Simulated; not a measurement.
# TiPO4 (Cmcm): energies of magnetic orders, part 3 of 3

Aim: compare the state of TiPO4 (Cmcm) with parallel moments with one other state at the same geometry.

DFT PBE+U (U_eff = 3 eV on Ti 3d), scalar-relativistic, plane waves, PAW. The steps go on from the part before.

### Step 5. Relaxing the chosen order

Contents of input.yaml:

```yaml
crystal:
  lattice:
    - [2.6544052812, -4.0176905146, 0.0]
    - [2.6544052812, 4.0176905146, 0.0]
    - [0.0, 0.0, 6.6529362087]
  atoms:
    - { symbol: Ti, position: [0.0, 0.0, 0.0], spin: 0.77 }
    - { symbol: Ti, position: [0.0, 0.0, 0.5], spin: -0.77 }
    - { symbol: P, position: [0.6532023839, 0.3467976161, 0.25] }
    - { symbol: P, position: [0.3467976161, 0.6532023839, 0.75] }
    - { symbol: O, position: [0.7853136592, 0.7017616175, 0.25] }
    - { symbol: O, position: [0.2146863408, 0.2982383825, 0.75] }
    - { symbol: O, position: [0.7017616175, 0.7853136592, 0.75] }
    - { symbol: O, position: [0.2982383825, 0.2146863408, 0.25] }
    - { symbol: O, position: [0.7601392599, 0.2398607401, 0.0589331244] }
    - { symbol: O, position: [0.2398607401, 0.7601392599, 0.5589331244] }
    - { symbol: O, position: [0.2398607401, 0.7601392599, 0.9410668756] }
    - { symbol: O, position: [0.7601392599, 0.2398607401, 0.4410668756] }
basis:
  ecutwfc: 420
  ecutrho_ratio: 4
kpoints:
  mp_grid: { grid: [4, 4, 4] }
hamiltonian:
  xc: pbe
  hubbard: { sites: [{ species: Ti, l: d, u_eff: 3.0 }] }
scf:
  occupations: { method: gaussian, width: 0.05 }
  lower_state_search: "off"
output:
  forces: true
  stress: true
  eigenvalues: true
  populations: true
magnetization:
  spin_polarized: true
relax:
  f_tol: 0.01
  max_steps: 30
  cell: { stress_tol: 0.05 }
checkpoint:
  read: start.run
  write: ck
  compress: false
  write_wavefunctions: false
  write_every: 100000
```

The run starts from a saved state of the same cell, the folder start.run.

The run is started by

```sh
> dft run input.yaml --threads 8 --pin off --max-ram 22528MiB --backend cpu --events-out ev --progress --plain --runs-dir out
```

Standard output:

```text
Warning: checkpoint.read: spin seed differs: saved e7bad34ac1ea…, current 42fd82185db5…; the loaded state replaces the seed-built initial guess (but the starting_ns of a DFT+U solve that opens without the state's occupation matrices), so the run may converge into the producing seed's basin, or, where the symmetry group that follows from this deck's starting moments and starting_ns does not hold the saved magnetisation, lose that magnetisation at its first build. Where atoms have moved since the state was saved, this difference can also decide whether moments are moved with them. A self-consistent run of this deck without the state starts from its starting moments and, under a DFT+U term, its starting_ns
Warning: RAYON_NUM_THREADS=8 ignored (pool sized by the plan → 8); use --threads N
Ti: projections on atomic orbitals take those of the free atom [Ne] 3s2 3p6 3d2 4s2, of charge +0.00 (hamiltonian.pseudopotentials.projection_atoms); the dataset's partial waves leave at most 4.1e-7 of an orbital's norm unspanned inside its sphere
P: projections on atomic orbitals take those of the free atom [Ne] 3s2 3p3, of charge +0.00 (hamiltonian.pseudopotentials.projection_atoms); the dataset's partial waves leave at most 1.0e-7 of an orbital's norm unspanned inside its sphere
O: projections on atomic orbitals take those of the free atom [He] 2s2 2p4, of charge +0.00 (hamiltonian.pseudopotentials.projection_atoms); the dataset's partial waves leave at most 1.9e-8 of an orbital's norm unspanned inside its sphere
Engine: dft, x86_64-unknown-linux-gnu
Pseudopotentials: kind: paw
Pseudopotential: Ti, paw, valence charge 12, recommended cutoff 420 eV (normal), Ti.paw
Pseudopotential: P, paw, valence charge 5, recommended cutoff 420 eV (normal), P.paw
Pseudopotential: O, paw, valence charge 6, recommended cutoff 420 eV (normal), O.paw
Functional definition: PBE
  parameter kappa = 0.804
  parameter beta = 0.06672455060314922
  exchange = pbe_x(kappa = kappa, mu = beta*pi^2/3)
  correlation = pbe_c(beta = beta)
Crystal: 12 atoms, lattice volume = 141.902 Å³
Basis set: ecut = 420 eV, 2759 PW (Γ), exchange–correlation on 72×72×90 points (8 copies of the dense FFT grid, shifted against one another)
Bands: 54, of which v1, the nominal top of the filled ones, is band 41 counted from 1 (40 counted from 0)
Symmetry: 4 space group operations
Space group: C2/m (ITA 12), of the structure as read, at distance tolerance 5.2e-5 Å
Magnetic group: BNS 63.463 (UNI 561), of the structure as read, at distance tolerance 5.2e-5 Å
k-points: 24 of 64
Non-local potential: Ti, projectors of the file, l = 0: 3, l = 1: 2, l = 2: 3, l = 3: 1
Non-local potential: P, projectors of the file, l = 0: 2, l = 1: 2, l = 2: 2
Non-local potential: O, projectors of the file, l = 0: 2, l = 1: 2, l = 2: 1
PAW form: soft (Blöchl's): semilocal exchange-correlation on the pseudo side does not see the compensation charge
PAW one-centre angular grid: Ti, 590 points (default); XC on 64 Gauss nodes
PAW one-centre angular grid: P, 110 points (default); XC on 64 Gauss nodes
PAW one-centre angular grid: O, 110 points (default); XC on 64 Gauss nodes
Initial density: read from a saved state, or passed on in memory by an earlier SCF of this step, an earlier step, the calling program or the single point that the run made first
Starting moments: Σ|m| = 1.54 μB on 2 of 12 sites; this step starts from the density that it was given
Initial wavefunctions: pseudopotential atomic-orbital guess
Functional: x = pbe(κ = 0.804, μ = 0.2195149727645171), c = pbe(β = 0.06672455060314922)
iter 1 solved again at ethr=4.78e-7 eV; its pass at ethr=3.10e-3 eV (dr2=3.92e-4 eV) is discarded
SCF iter   1: F=—  HF=-11057.016878 eV  |F-HF|=—  |Δ(HF+E_count)|=         —  Δρ=4.36e-6 (↑4.32e-6 ↓4.36e-6)  dr2=5.76e-8  dr2_m=1.54e-9  M=0.000 μB ∫|m|=2.153 μB  β_m=0.30  ethr=4.78e-7  ⟨swp⟩=3.8  Hψ=20086  notcnv=0
eigensolver tolerance schedule: the retry pair's looser diagonalisation over-reported the residual by 6809.87 of it (diagonalisation noise at an unbounded share of the residual, at the tolerance the schedule requests for it); recorded, not acted on — ethr = c·dr2/N_el stays at c = 1.0e-1
preconditioner: auto → Resta (q_TF=auto, 2.490 Å⁻¹)  ε∞=4.8  [insulator: Δε(μ)=2.700 eV  Ē_g=13.038 eV  σ=0.050 eV  W_gap=1.00  n_scr=36 (ndim 8)  ℏωp=25.3 eV  f_vac=0.089  D(μ)=0.00/eV (n_scr^D=0)  ε∞_Penn≈4.8]
spin=Collinear: Resta preconditioning applied to the charge; magnetization (m = ρ↑ − ρ↓) channel mixes plain (no charge-response kernel on spin).
SCF iter   2: F=—  HF=-11057.016881 eV  |F-HF|=—  |Δ(HF+E_count)|=   2.99e-6  Δρ=3.05e-6 (↑3.04e-6 ↓3.05e-6)  dr2=1.94e-8  dr2_m=9.52e-10  M=0.000 μB ∫|m|=2.153 μB  β_m=0.37  ethr=7.02e-11  ⟨swp⟩=10.8  Hψ=11736  notcnv=0
SCF iter   3: F=-11057.016881 eV  HF=-11057.016881 eV  |F-HF|=1.90e-8  |Δ(HF+E_count)|=   1.98e-8  Δρ=2.01e-6 (↑2.01e-6 ↓2.01e-6)  dr2=1.01e-8  dr2_m=5.43e-10  M=0.000 μB ∫|m|=2.153 μB  ethr=2.37e-11  ⟨swp⟩=1.5  Hψ=5576  notcnv=0
SCF 1 converged in 3 iterations: F = -11057.016881 eV  dr2 = 1.01e-8
relax step   1: F+E_penalty+E_count = -11057.01688134 eV  Δ(F+E_penalty+E_count) = +0.000e0 eV  max|allowed force component| = 3.472e-2 eV/Å  Δτ_max = 0.0000 Å  P = -0.087 GPa  Ω = 141.902 Å³  (3 SCF iters, dr2 threshold 1.00e-7 eV, accepted)
[... from here on, the SCF cycles and remarks between the steps are left out ...]
relax step   2: F+E_penalty+E_count = -11057.02103218 eV  Δ(F+E_penalty+E_count) = -4.151e-3 eV  max|allowed force component| = 1.799e-2 eV/Å  Δτ_max = 0.0075 Å  P = -0.086 GPa  Ω = 141.715 Å³  energy of the carried Pulay correction = +7.776e-4 eV  (8 SCF iters, dr2 threshold 1.09e-6 eV, accepted)
relax step   3: F+E_penalty+E_count = -11057.02247670 eV  Δ(F+E_penalty+E_count) = -1.445e-3 eV  max|allowed force component| = 3.885e-2 eV/Å  Δτ_max = 0.0027 Å  P = +0.034 GPa  Ω = 141.458 Å³  energy of the carried Pulay correction = +1.848e-3 eV  (10 SCF iters, dr2 threshold 1.11e-7 eV, accepted)
relax step   4: F+E_penalty+E_count = -11057.02279419 eV  Δ(F+E_penalty+E_count) = -3.175e-4 eV  max|allowed force component| = 4.294e-2 eV/Å  Δτ_max = 0.0012 Å  P = +0.015 GPa  Ω = 141.405 Å³  energy of the carried Pulay correction = +2.069e-3 eV  (7 SCF iters, dr2 threshold 9.43e-8 eV, accepted)
relax step   5: F+E_penalty+E_count = -11057.02294952 eV  Δ(F+E_penalty+E_count) = -1.553e-4 eV  max|allowed force component| = 2.320e-2 eV/Å  Δτ_max = 0.0006 Å  P = +0.020 GPa  Ω = 141.377 Å³  energy of the carried Pulay correction = +2.187e-3 eV  (7 SCF iters, dr2 threshold 1.15e-7 eV, accepted)
relax step   6: F+E_penalty+E_count = -11057.02289551 eV  Δ(F+E_penalty+E_count) = +5.400e-5 eV  max|allowed force component| = 3.190e-3 eV/Å  Δτ_max = 0.0003 Å  P = +0.002 GPa  Ω = 141.393 Å³  energy of the carried Pulay correction = +2.122e-3 eV  (4 SCF iters, dr2 threshold 3.36e-8 eV, accepted)
relax step   7: F+E_penalty+E_count = -11057.02126486 eV  Δ(F+E_penalty+E_count) = +1.631e-3 eV  max|allowed force component| = 3.118e-3 eV/Å  Δτ_max = 0.0000 Å  P = -0.022 GPa  Ω = 141.393 Å³  stress off target by 7.74e-2 GPa  SCF on the basis re-selected at this cell (its energy is not comparable with the rows above)  (10 SCF iters)
relax step   8: F+E_penalty+E_count = -11057.02158462 eV  Δ(F+E_penalty+E_count) = -3.198e-4 eV  max|allowed force component| = 1.615e-3 eV/Å  Δτ_max = 0.0012 Å  P = +0.002 GPa  Ω = 141.326 Å³  energy of the carried Pulay correction = +2.750e-4 eV  (9 SCF iters, dr2 threshold 1.50e-8 eV, accepted)
relax step   9: F+E_penalty+E_count = -11057.02123737 eV  Δ(F+E_penalty+E_count) = +3.472e-4 eV  max|allowed force component| = 1.629e-3 eV/Å  Δτ_max = 0.0000 Å  P = +0.000 GPa  Ω = 141.326 Å³  stress off target by 6.78e-3 GPa  SCF on the basis re-selected at this cell (its energy is not comparable with the rows above)  (5 SCF iters)
basis re-selected at this cell: Δ(F+E_penalty+E_count) = +3.472e-4 eV, ΔP = -0.002 GPa vs the last step (what re-selecting the basis moved, of the pressure what is left beyond the Pulay correction that the steps carried, after the strain that the cell walked since its last selection, with what the two solves' SCF thresholds leave and, on support functions, any second-order correction that the steps lacked; it is no measure of the basis error at this ecutwfc). This SCF's stress stands 6.78e-3 GPa from its target on what of the cell is left free (relax.cell.stress_tol is 5.00e-2 GPa) and its largest allowed force component is 1.63e-3 eV/Å (relax.f_tol is 1.00e-2 eV/Å): within both
SCF converged after 5 iterations
Magnetization: 0.0000 μB (41.0000 up, 41.0000 down)
Absolute magnetization: 2.1210 μB (∫|ρ↑−ρ↓|, with the PAW one-centre terms)
Spin contamination: 0.9898 ħ² per cell (⟨S²⟩ above its minimum at these occupations)
Per-site moments (μB) at R_I (Å): [(0.7016958156243561, 0.8123202365785576), (-0.7016957597550102, 0.8123201947057296), (1.5350874773327388e-9, 0.6326885909280393), (1.5350874747657366e-9, 0.6326885909280396), (-3.878826836909074e-9, 0.6489884015217712), (-3.87882684750548e-9, 0.6489884015217712), (-3.878826849301946e-9, 0.6489884015217713), (-3.878826794475736e-9, 0.6489884015217711), (-0.008089006158783095, 0.6326885909280393), (0.00808899415466329, 0.6326885987140515), (-0.008089006158782963, 0.6326885909280396), (0.008088994154663375, 0.6326885987140516)]
Free energy (F): -11057.021237 eV
Harris-Foulkes:  -11057.021237 eV  (|F-HF|=1.00e-10)
Internal energy: -11057.021237 eV  (E = F + TS)
E sigma→0 (E₀):  -11057.021237 eV
Fermi energy:    8.008304 eV
--- Per-component energies (eV) ---
  E_band       = -600.337274
  E_kinetic    = 2112.486981
  E_local      = -5602.729065  (includes V_loc(G=0)·N_el)
  E_nonlocal   = 458.362613
  E_hartree    = 2099.216267
  E_xc         = -912.896260
  E_vxc        = -1124.581568  (∫ρ·V_xc dr)
  E_hubbard    = 3.039970  (on-site DFT+U / exact-exchange correction)
  E_vhub       = -0.455983  (the Hubbard potential's part of the band-sum identity)
  E_paw        = -4499.398514  (= ΣΔE_a)
  E_vpaw       = -641.873541  (= ΣTr[D̂ρ^β])
  E_aug_tail   = 0.020354  (compensation charges beyond the density's cutoff)
  E_ewald      = -4715.123583
  E_smearing   = -0.000000  (= −TS)
  E_closure    = -0.000000  (closes the sum)
  Σ components = -11057.021237   (vs F -11057.021237, Δ=0.00e0)
--- Forces (eV/Å), atoms counted from 1 ---
  atom   1  Ti     0.00000000     0.00000000     0.00000000
  atom   2  Ti     0.00000000     0.00000000     0.00000000
  atom   3  P      0.00000000     0.00040049     0.00000019
  atom   4  P      0.00000000    -0.00040049    -0.00000019
  atom   5  O      0.00032885     0.00040052     0.00000015
  atom   6  O     -0.00032885    -0.00040052    -0.00000015
  atom   7  O      0.00032885    -0.00040052    -0.00000015
  atom   8  O     -0.00032885     0.00040052     0.00000015
  atom   9  O      0.00000000     0.00057961    -0.00162868
  atom  10  O      0.00000000    -0.00058204    -0.00162741
  atom  11  O      0.00000000    -0.00057961     0.00162868
  atom  12  O      0.00000000     0.00058204     0.00162741
  max |Σ_I F_I| component: 0.00e0 eV/Å
--- Stress (GPa, compression-positive) ---
       -0.005991      -0.000000      -0.000000
       -0.000000       0.006777       0.000001
       -0.000000       0.000001      -0.000092
  P = ⅓ Tr σ = 0.0002 GPa (0.002 kbar)
--- Band table (eV; the first three rows and the last of 48) ---
  k-point 0 ↑: bands = ["-50.9012", "-50.0304", "-27.3470", "-27.0741", "-27.0375", "-27.0179", "-25.8652", "-25.8426", "-14.8159", "-14.3871", "-12.2565", "-12.1599", "-12.1042", "-12.0501", "-11.9018", "-11.7108", "-2.8816", "-2.0112", "-0.0623", "0.0019", "0.1270", "0.2961", "0.5526", "0.7217", "1.9684", "2.1336", "2.4444", "2.7167", "2.8536", "3.0084", "3.0846", "3.8744", "3.9322", "4.1200", "4.2503", "4.6377", "4.6712", "5.3882", "5.4093", "5.5279", "6.3208", "9.6252", "9.7052", "10.1391", "10.2925", "10.5032", "11.2170", "11.2890", "11.2929", "11.6528", "12.1651", "14.3682", "14.5503", "15.5375"]
[... 3 lines left out ...]
Occupation matrices written to <dir>
--- Relaxed structure (7 steps of the walk, 7 accepted, 2 SCFs on fresh bases) ---
  F+E_penalty+E_count = -11057.02123737 eV   max|allowed force component| = 1.629e-3 eV/Å   (the final SCF, on the basis selected at the relaxed cell)
  cell:  # Å, volume = 141.3261 Å³
    - [2.6660326597772355, -4.0237774756196085, -3.159617781940116e-8]
    - [2.6660326597772355, 4.0237774756196085, 3.159617781940116e-8]
    - [0.0, 5.232044496890422e-8, 6.5870796122775035]
  atoms:
    - { symbol: Ti, position: [-1.2490725349298029e-20, -1.4739534228730942e-20, -2.1728795396488762e-20] }
    - { symbol: Ti, position: [-1.2490427249550718e-20, -1.47395313350824e-20, 0.5000000000000001] }
    - { symbol: P, position: [0.6530809872232577, 0.3469190127767425, 0.2500000032287499] }
    - { symbol: P, position: [0.3469190127767425, 0.6530809872232577, 0.7499999967712502] }
    - { symbol: O, position: [0.7835354823316857, 0.7007800005124524, 0.25000000085139884] }
    - { symbol: O, position: [0.2164645176683144, 0.2992199994875478, 0.7499999991486013] }
    - { symbol: O, position: [0.7007800005124525, 0.7835354823316856, 0.7499999991486013] }
    - { symbol: O, position: [0.2992199994875478, 0.2164645176683144, 0.25000000085139884] }
    - { symbol: O, position: [0.7597978371514261, 0.24020216284857407, 0.057075288636652254] }
    - { symbol: O, position: [0.24020215232540318, 0.759797847674597, 0.5570752832902621] }
    - { symbol: O, position: [0.24020216284857399, 0.7597978371514262, 0.9429247113633478] }
    - { symbol: O, position: [0.759797847674597, 0.24020215232540318, 0.4429247167097379] }
--- Löwdin populations: 12 sites ---
  site symbol       q [e]    m [muB]
     0     Ti     10.5522     1.0052
     1     Ti     10.5522    -1.0052
     2      P      2.8397     0.0000
     3      P      2.8397     0.0000
     4      O      6.7989    -0.0000
     5      O      6.7989    -0.0000
     6      O      6.7989    -0.0000
     7      O      6.7989    -0.0000
     8      O      6.7805    -0.0117
     9      O      6.7805     0.0117
    10      O      6.7805    -0.0117
    11      O      6.7805     0.0117
  spilling = 0.010957 (of n_electrons = 82.000000)
```

It took 66 s on 8 threads of Intel Xeon at 2.70GHz, shared host; peak memory 1 GiB.

The steps of the relaxation:

```
step  energy from step 1 (meV/atom)  largest force component (eV/Å)  pressure (GPa)  volume (Å³/atom)
   1                            0.0                           0.035           -0.09            11.825
   2                           -0.3                           0.018           -0.09            11.810
   3                           -0.5                           0.039            0.03            11.788
   4                           -0.5                           0.043            0.02            11.784
   5                           -0.5                           0.023            0.02            11.781
   6                           -0.5                           0.003            0.00            11.783
   7                           -0.4                           0.003           -0.02            11.783
   8                           -0.4                           0.002            0.00            11.777
   9                           -0.4                           0.002            0.00            11.777
```

Step 1 is the start. Step 7 repeats a cell on a basis chosen anew, so the energy can jump there without a move. Step 9 repeats the geometry before it on a plane-wave basis chosen anew for the final cell, which leaves the energy as it was. The run keeps the 4 symmetry operations that it found, so it can't reach a distortion that breaks them.

Result: volume 11.777 Å³/atom, pressure 0.00 GPa, gap on the mesh 2.69 eV, moments in the atoms' spheres Ti 0.70, -0.70 μB.

### Step 6. Results

The summary covers parts 1 to 3.

| quantity | value |
| --- | --- |
| orders tried | 2 |
| lowest | antiferromagnetic, in the cell as typed |
| largest moment there | 0.70 μB |
| next above it | ferromagnetic, 1.7 meV/atom |
| volume in the chosen order | 11.78 Å³/atom at 0.00 GPa |

Of the orders that kept their pattern, the lowest is: antiferromagnetic, in the cell as typed. The next lies 1.7 meV/atom higher, too close to settle here. Only these orders were tried, at zero temperature; the one found in experiment may not be among them. Open d and f shells can converge to several self-consistent states; these numbers belong to the ones reached here.
